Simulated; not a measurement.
# MnPt3: convergence and cost, part 3 of 4

This session on MnPt3 sets out to sweep the length of the Broyden history.

DFT r2SCAN, scalar-relativistic, plane waves, PAW. Earlier steps stand in the parts before.

### 5 Length of the Broyden history set to 8

File input.yaml:

```yaml
crystal:
  lattice:
    - [3.897, 0.0, 0.0]
    - [0.0, 3.897, 0.0]
    - [0.0, 0.0, 3.897]
  atoms:
    - { symbol: Mn, position: [0.0, 0.0, 0.0], spin: 4.44 }
    - { symbol: Pt, position: [0.0, 0.5, 0.5], spin: 0.21 }
    - { symbol: Pt, position: [0.5, 0.0, 0.5], spin: 0.21 }
    - { symbol: Pt, position: [0.5, 0.5, 0.0], spin: 0.21 }
basis:
  ecutwfc: 500
kpoints:
  mp_grid: { grid: [12, 12, 12] }
hamiltonian:
  xc: r2scan
scf:
  occupations: { method: gaussian, width: 0.1 }
  mixing: { ndim: 8, algorithm: broyden }
  max_iter: 120
  lower_state_search: "off"
  initial_density: { chi_scale: 0, normalization: atom }
output:
  forces: true
  stress: true
  eigenvalues: true
  populations: true
magnetization:
  spin_polarized: true
```

Run with:

```
$ dft run input.yaml --threads 1 --pin off --max-ram 2560MiB --backend cpu --events-out ev --progress --plain --runs-dir out
```

Standard output:

```text
Warning: RAYON_NUM_THREADS=1 ignored (pool sized by the plan → 1); use --threads N
Engine: dft, x86_64-unknown-linux-gnu
Pseudopotentials: kind: paw
Pseudopotential: Mn, paw, valence charge 15, recommended cutoff 500 eV (meta_gga), Mn.paw
Pseudopotential: Pt, paw, valence charge 18, recommended cutoff 500 eV (meta_gga), Pt.paw
Functional definition: r2SCAN
  parameter k0 = 0.174
  parameter k1 = 0.065
  parameter a1 = 4.9479
  exchange = r2scan_x(k0 = k0, k1 = k1, a1 = a1)
  correlation = r2scan_c
Crystal: 4 atoms, lattice volume = 59.182 Å³
Basis set: ecut = 500 eV, 1503 PW (Γ), exchange–correlation on 120×120×120 points (64 copies of the dense FFT grid, shifted against one another)
Bands: 45, of which v1, the nominal top of the filled ones, is band 35 counted from 1 (34 counted from 0)
Symmetry: 48 space group operations
Space group: Pm-3m (ITA 221), of the structure as read, at distance tolerance 3.9e-5 Å
Magnetic group: BNS 221.92 (UNI 1594), of the structure as read, at distance tolerance 3.9e-5 Å
k-points: 84 of 1728
Non-local potential: Mn, projectors of the file, l = 0: 3, l = 1: 2, l = 2: 3, l = 3: 1
Non-local potential: Pt, projectors of the file, l = 0: 3, l = 1: 2, l = 2: 2, l = 3: 1
PAW form: soft (Blöchl's): semilocal exchange-correlation on the pseudo side does not see the compensation charge
PAW frozen core: Mn, regenerated for the run's functional (the file was generated under x = pbe(κ = 0.804, μ = 0.2195149727645171), c = pbe(β = 0.06672455060314922))
PAW frozen core: Pt, regenerated for the run's functional (the file was generated under x = pbe(κ = 0.804, μ = 0.2195149727645171), c = pbe(β = 0.06672455060314922))
PAW one-centre angular grid: Mn, 590 points (default); XC on 160 Gauss nodes
PAW one-centre angular grid: Pt, 590 points (default); XC on 160 Gauss nodes
Initial density: superposition of atomic densities (neutral atoms: chi_scale 0, normalization atom)
Starting moments: Σ|m| = 5.07 μB on 4 of 4 sites
Initial wavefunctions: pseudopotential atomic-orbital guess
Functional: x = r2scan, c = r2scan; τ floored in thin density (d = 2e-4 eV/Å³)
SCF iter   1: F=-41507.432866 eV  HF=-41517.192342 eV  |F-HF|=9.76e0  |Δ(HF+E_count)|=         —  Δρ=7.63e-2 (↑5.12e-2 ↓7.63e-2)  dr2=1.22e1  dr2_τ=1.33e-1  dr2_m=1.97e-1  M=4.468 μB ∫|m|=4.523 μB  β_m=0.30  ethr=3.10e-3  ⟨swp⟩=5.8  Hψ=25967  notcnv=0  defer=32
preconditioner: auto → Kerker (q_TF=auto, 2.799 Å⁻¹)  [metal: Δε(μ)=0.009 eV  Ē_g=9.619 eV  σ=0.100 eV  W_gap=0.05  n_scr=26 (ndim 8)  ℏωp=29.4 eV  f_vac=0.000  D(μ)=2.15/eV (n_scr^D=18)]
spin=Collinear: Kerker preconditioning applied to the charge; magnetization (m = ρ↑ − ρ↓) channel mixes plain (no charge-response kernel on spin).
SCF iter   2: F=-41515.793608 eV  HF=-41516.135868 eV  |F-HF|=3.42e-1  |Δ(HF+E_count)|=    1.06e0  Δρ=2.68e-2 (↑2.68e-2 ↓2.60e-2)  dr2=1.28e0  dr2_τ=4.58e-2  dr2_m=6.35e-2  M=4.412 μB ∫|m|=4.572 μB  β_m=0.30  ethr=3.10e-3  ⟨swp⟩=2.7  Hψ=13440  notcnv=0  defer=590  κ⁻¹=1.0e0(r=1)
SCF iter   3: F=-41516.222779 eV  HF=-41516.202687 eV  |F-HF|=2.01e-2  |Δ(HF+E_count)|=   6.68e-2  Δρ=1.70e-2 (↑1.58e-2 ↓1.70e-2)  dr2=4.20e-1  dr2_τ=9.92e-3  dr2_m=3.02e-2  M=4.410 μB ∫|m|=4.620 μB  β_m=0.30  ethr=1.86e-3  ⟨swp⟩=2.0  Hψ=9413  notcnv=0  defer=586  κ⁻¹=1.8e-2(r=2)
SCF iter   4: F=-41516.396499 eV  HF=-41516.296957 eV  |F-HF|=9.95e-2  |Δ(HF+E_count)|=   9.43e-2  Δρ=9.28e-3 (↑5.16e-3 ↓9.28e-3)  dr2=3.00e-2  dr2_τ=6.40e-3  dr2_m=1.85e-2  M=4.456 μB ∫|m|=4.692 μB  β_m=0.30  ethr=6.09e-4  ⟨swp⟩=2.0  Hψ=12083  notcnv=0  defer=586  κ⁻¹=8.4e-5(r=3)
SCF iter   5: F=-41516.395776 eV  HF=-41516.369539 eV  |F-HF|=2.62e-2  |Δ(HF+E_count)|=   7.26e-2  Δρ=5.42e-3 (↑5.25e-3 ↓5.42e-3)  dr2=2.91e-2  dr2_τ=1.23e-3  dr2_m=9.99e-3  M=4.445 μB ∫|m|=4.721 μB  β_m=0.30  ethr=4.35e-5  ⟨swp⟩=2.0  Hψ=14518  notcnv=0  defer=594  κ⁻¹=1.2e-5(r=4)
SCF iter   6: F=-41516.417397 eV  HF=-41516.390500 eV  |F-HF|=2.69e-2  |Δ(HF+E_count)|=   2.10e-2  Δρ=3.71e-3 (↑3.71e-3 ↓3.60e-3)  dr2=6.59e-4  dr2_τ=4.57e-4  dr2_m=6.86e-3  M=4.461 μB ∫|m|=4.757 μB  β_m=0.30  ethr=4.22e-5  ⟨swp⟩=2.4  Hψ=13274  notcnv=0  defer=587  κ⁻¹=6.9e-6(r=5)
SCF iter   7: F=-41516.419640 eV  HF=-41516.405632 eV  |F-HF|=1.40e-2  |Δ(HF+E_count)|=   1.51e-2  Δρ=2.87e-3 (↑2.54e-3 ↓2.87e-3)  dr2=6.48e-4  dr2_τ=1.78e-4  dr2_m=3.84e-3  M=4.463 μB ∫|m|=4.779 μB  β_m=0.30  ethr=9.55e-7  ⟨swp⟩=2.1  Hψ=14180  notcnv=0  defer=587  κ⁻¹=3.0e-7(r=6)
SCF iter   8: F=-41516.421488 eV  HF=-41516.413057 eV  |F-HF|=8.43e-3  |Δ(HF+E_count)|=   7.43e-3  Δρ=2.28e-3 (↑2.28e-3 ↓2.07e-3)  dr2=7.97e-5  dr2_τ=9.25e-5  dr2_m=2.55e-3  M=4.472 μB ∫|m|=4.803 μB  β_m=1.20  ethr=9.39e-7  ⟨swp⟩=2.0  Hψ=13493  notcnv=0  defer=587
Mixer restart at iter 8: flushing history
spin-set hold released at iteration 8 (site moments contracting): the magnetisation degrees of freedom join the quasi-Newton model from the next iteration; the mixer history was flushed
SCF iter   9: F=-41516.423685 eV  HF=-41516.420155 eV  |F-HF|=3.53e-3  |Δ(HF+E_count)|=   7.10e-3  Δρ=1.04e-3 (↑1.04e-3 ↓6.74e-4)  dr2=3.90e-4  dr2_τ=4.34e-5  dr2_m=3.51e-4  M=4.497 μB ∫|m|=4.875 μB  β_m=1.20  ethr=1.16e-7  ⟨swp⟩=3.0  Hψ=17196  notcnv=0  defer=587  κ⁻¹=1.0e0(r=1)
SCF iter  10: F=-41516.424184 eV  HF=-41516.422091 eV  |F-HF|=2.09e-3  |Δ(HF+E_count)|=   1.94e-3  Δρ=5.98e-4 (↑5.98e-4 ↓4.15e-4)  dr2=1.11e-4  dr2_τ=2.27e-5  dr2_m=1.28e-4  M=4.516 μB ∫|m|=4.902 μB  β_m=1.20  ethr=1.16e-7  ⟨swp⟩=2.0  Hψ=12811  notcnv=0  defer=587  κ⁻¹=5.2e-2(r=2)
SCF iter  11: F=-41516.424428 eV  HF=-41516.423634 eV  |F-HF|=7.94e-4  |Δ(HF+E_count)|=   1.54e-3  Δρ=1.61e-4 (↑1.44e-4 ↓1.61e-4)  dr2=1.49e-5  dr2_τ=1.76e-6  dr2_m=6.33e-6  M=4.543 μB ∫|m|=4.934 μB  β_m=1.20  ethr=1.16e-7  ⟨swp⟩=2.0  Hψ=12778  notcnv=0  defer=587  κ⁻¹=7.7e-3(r=3)
SCF iter  12: F=-41516.424446 eV  HF=-41516.424131 eV  |F-HF|=3.16e-4  |Δ(HF+E_count)|=   4.97e-4  Δρ=8.26e-5 (↑8.26e-5 ↓7.01e-5)  dr2=8.65e-6  dr2_τ=2.40e-7  dr2_m=6.50e-7  M=4.548 μB ∫|m|=4.940 μB  β_m=1.20  ethr=2.16e-8  ⟨swp⟩=2.0  Hψ=12188  notcnv=0  defer=587  κ⁻¹=2.5e-3(r=4)
SCF iter  13: F=-41516.424454 eV  HF=-41516.424373 eV  |F-HF|=8.19e-5  |Δ(HF+E_count)|=   2.42e-4  Δρ=5.09e-5 (↑4.28e-5 ↓5.09e-5)  dr2=4.37e-6  dr2_τ=5.97e-8  dr2_m=1.40e-7  M=4.551 μB ∫|m|=4.944 μB  β_m=1.20  ethr=1.25e-8  ⟨swp⟩=2.0  Hψ=12207  notcnv=0  defer=587  κ⁻¹=1.2e-4(r=5)
SCF iter  14: F=-41516.424458 eV  HF=-41516.424456 eV  |F-HF|=1.64e-6  |Δ(HF+E_count)|=   8.37e-5  Δρ=2.12e-5 (↑2.12e-5 ↓1.73e-5)  dr2=6.58e-7  dr2_τ=1.40e-8  dr2_m=1.03e-8  M=4.552 μB ∫|m|=4.946 μB  β_m=1.20  ethr=6.33e-9  ⟨swp⟩=2.0  Hψ=12767  notcnv=0  defer=587  κ⁻¹=5.5e-5(r=6)
SCF iter  15: F=-41516.424458 eV  HF=-41516.424444 eV  |F-HF|=1.38e-5  |Δ(HF+E_count)|=   1.24e-5  Δρ=1.21e-5 (↑1.21e-5 ↓1.20e-5)  dr2=2.04e-7  dr2_τ=4.39e-9  dr2_m=6.46e-9  M=4.552 μB ∫|m|=4.946 μB  β_m=1.20  ethr=9.54e-10  ⟨swp⟩=2.0  Hψ=12761  notcnv=0  defer=587  κ⁻¹=1.3e-5(r=7)
SCF iter  16: F=-41516.424458 eV  HF=-41516.424457 eV  |F-HF|=1.01e-6  |Δ(HF+E_count)|=   1.31e-5  Δρ=4.92e-6 (↑4.53e-6 ↓4.92e-6)  dr2=3.95e-8  dr2_τ=6.23e-10  dr2_m=1.50e-9  M=4.552 μB ∫|m|=4.946 μB  β_m=1.20  ethr=1.45e-10  ⟨swp⟩=9.9  Hψ=35857  notcnv=0  κ⁻¹=4.8e-6(r=8)
SCF iter  17: F=-41516.424458 eV  HF=-41516.424458 eV  |F-HF|=8.49e-8  |Δ(HF+E_count)|=   9.65e-7  Δρ=2.23e-6 (↑2.23e-6 ↓1.96e-6)  dr2=4.21e-9  dr2_τ=1.23e-10  dr2_m=8.17e-11  M=4.552 μB ∫|m|=4.945 μB  ethr=5.72e-11  ⟨swp⟩=4.7  Hψ=28801  notcnv=0
SCF 1 converged in 17 iterations: F = -41516.424458 eV  dr2 = 4.21e-9
this state was not tested for a lower state beside it, because the mixer in use, unlike msr1, does not test its closes by its own steps (another_mixer; see scf.mixing.algorithm and scf.lower_state_search)
SCF converged after 17 iterations
Magnetization: 4.5519 μB (36.7759 up, 32.2241 down)
Absolute magnetization: 4.9490 μB (∫|ρ↑−ρ↓|, with the PAW one-centre terms)
Spin contamination: 0.2745 ħ² per cell (⟨S²⟩ above its minimum at these occupations)
Per-site moments (μB) at R_I (Å): [(4.0389032849411155, 1.1366829895921402), (0.19404989472762119, 1.1366829895921402), (0.19404989472762083, 1.1366829895921402), (0.1940498947276203, 1.1366829895921402)]
Free energy (F): -41516.424458 eV
Harris-Foulkes:  -41516.424458 eV  (|F-HF|=8.49e-8)
Internal energy: -41516.409283 eV  (E = F + TS)
E sigma→0 (E₀):  -41516.416871 eV
Entropy (-TS):   -0.015175 eV (-3.794 meV/atom)
Fermi energy:    21.323174 eV
--- Per-component energies (eV) ---
  E_band       = -699.722418
  E_kinetic    = 2216.667304
  E_local      = -6265.679881  (includes V_loc(G=0)·N_el)
  E_nonlocal   = 854.932280
  E_hartree    = 2404.710292
  E_xc         = -860.868372
  E_vxc        = -1175.749166  (∫ρ·V_xc dr)
  E_paw        = -29754.862046  (= ΣΔE_a)
  E_vpaw       = -1215.522233  (= ΣTr[D̂ρ^β])
  E_aug_tail   = 0.000481  (compensation charges beyond the density's cutoff)
  E_vtau       = 76.208988  (kinetic-family band-sum trace: ∫τ·v_τ [+ j·A + Jᵃ·Aᵃ] dr)
  E_ewald      = -10110.331814
  E_core_change = -0.977526  (= ΣΔE_core)
  E_smearing   = -0.015175  (= −TS)
  E_closure    = 0.000000  (closes the sum)
  Σ components = -41516.424458   (vs F -41516.424458, Δ=0.00e0)
--- Forces (eV/Å), atoms counted from 1 ---
  atom   1  Mn     0.00000000    -0.00000000    -0.00000000
  atom   2  Pt     0.00000000    -0.00000000    -0.00000000
  atom   3  Pt     0.00000000    -0.00000000    -0.00000000
  atom   4  Pt    -0.00000000     0.00000000    -0.00000000
  max |Σ_I F_I| component: 6.26e-29 eV/Å
--- Stress (GPa, compression-positive) ---
        2.125601      -0.000000       0.000000
        0.000000       2.125601       0.000000
        0.000000       0.000000       2.125601
  P = ⅓ Tr σ = 2.1256 GPa (21.256 kbar)
--- Band table (eV; the first three rows and the last of 168) ---
  k-point 0 ↑: bands = ["-79.2540", "-79.2125", "-79.2125", "-63.4375", "-33.0830", "-33.0830", "-33.0830", "-32.8196", "-32.8196", "-32.8196", "-32.7148", "-32.7148", "-32.7148", "-30.9072", "-30.9072", "-30.9072", "11.2838", "14.1037", "14.6260", "14.6260", "14.8437", "14.8437", "14.8437", "17.6479", "17.6479", "17.6479", "19.3004", "19.3004", "20.6681", "20.6681", "20.7377", "20.7377", "20.7377", "21.3417", "21.8639", "21.8639", "21.8639", "23.2582", "23.2582", "23.2582", "30.1139", "30.1139", "31.9357", "32.9426", "32.9426"]
  k-point 1 ↑: bands = ["-79.2534", "-79.2132", "-79.2125", "-63.4375", "-33.0794", "-33.0794", "-33.0770", "-32.8206", "-32.8206", "-32.8199", "-32.7211", "-32.7173", "-32.7173", "-30.9079", "-30.9075", "-30.9075", "11.3784", "14.1648", "14.6573", "14.6991", "14.8788", "14.8995", "14.8995", "17.5950", "17.6879", "17.6879", "19.2513", "19.3167", "20.5040", "20.5040", "20.5748", "20.6399", "20.7351", "21.2590", "21.4846", "21.4846", "21.8641", "22.7910", "23.8242", "23.8242", "30.0638", "30.3130", "32.0665", "32.9965", "32.9965"]
  k-point 2 ↑: bands = ["-79.2516", "-79.2150", "-79.2125", "-63.4375", "-33.0692", "-33.0692", "-33.0592", "-32.8238", "-32.8238", "-32.8206", "-32.7395", "-32.7239", "-32.7239", "-30.9098", "-30.9083", "-30.9083", "11.6573", "14.3390", "14.7433", "14.9112", "14.9819", "15.0658", "15.0658", "17.4433", "17.8072", "17.8072", "19.1102", "19.3632", "19.8641", "19.8641", "20.3080", "20.5446", "20.7285", "20.9789", "20.9789", "21.0333", "21.7133", "21.8648", "24.8504", "24.8504", "29.9241", "30.2359", "32.8862", "32.8862", "33.0841"]
  k-point 83 ↓: bands = ["-79.0552", "-79.0552", "-79.0552", "-57.7552", "-33.0110", "-32.7986", "-32.7986", "-32.7986", "-32.5386", "-32.5386", "-32.4750", "-32.4750", "-32.4750", "-25.2594", "-25.2594", "-25.2594", "14.4348", "14.4348", "14.4348", "14.5228", "17.4591", "17.4591", "17.4591", "18.4330", "18.4330", "18.4330", "19.2718", "19.2718", "20.9738", "20.9738", "20.9738", "21.0437", "21.7114", "21.7114", "21.7114", "23.9366", "23.9366", "23.9366", "24.5451", "24.5451", "27.8634", "27.8634", "27.8634", "30.5748", "36.8757"]
--- Löwdin populations: 4 sites ---
  site symbol       q [e]    m [muB]
     0     Mn     14.3469     4.1214
     1     Pt     18.0031     0.1813
     2     Pt     18.0031     0.1813
     3     Pt     18.0031     0.1813
  spilling = 0.009332 (of n_electrons = 69.000000)
```

Run time: 36 s. Hardware: 1 thread of AMD EPYC 9R45 (Zen 5), shared host; peak memory 0.8 GiB.

Result: -10379.1042 eV/atom at zero smearing, pressure 2.13 GPa and no gap on the mesh. Site moments in spheres: Mn +4.04, Pt +0.19 (×3) μB; cell moment 4.55 μB. The log warns that the state wasn't tested for a lower one.

[end of part 3 of 4]
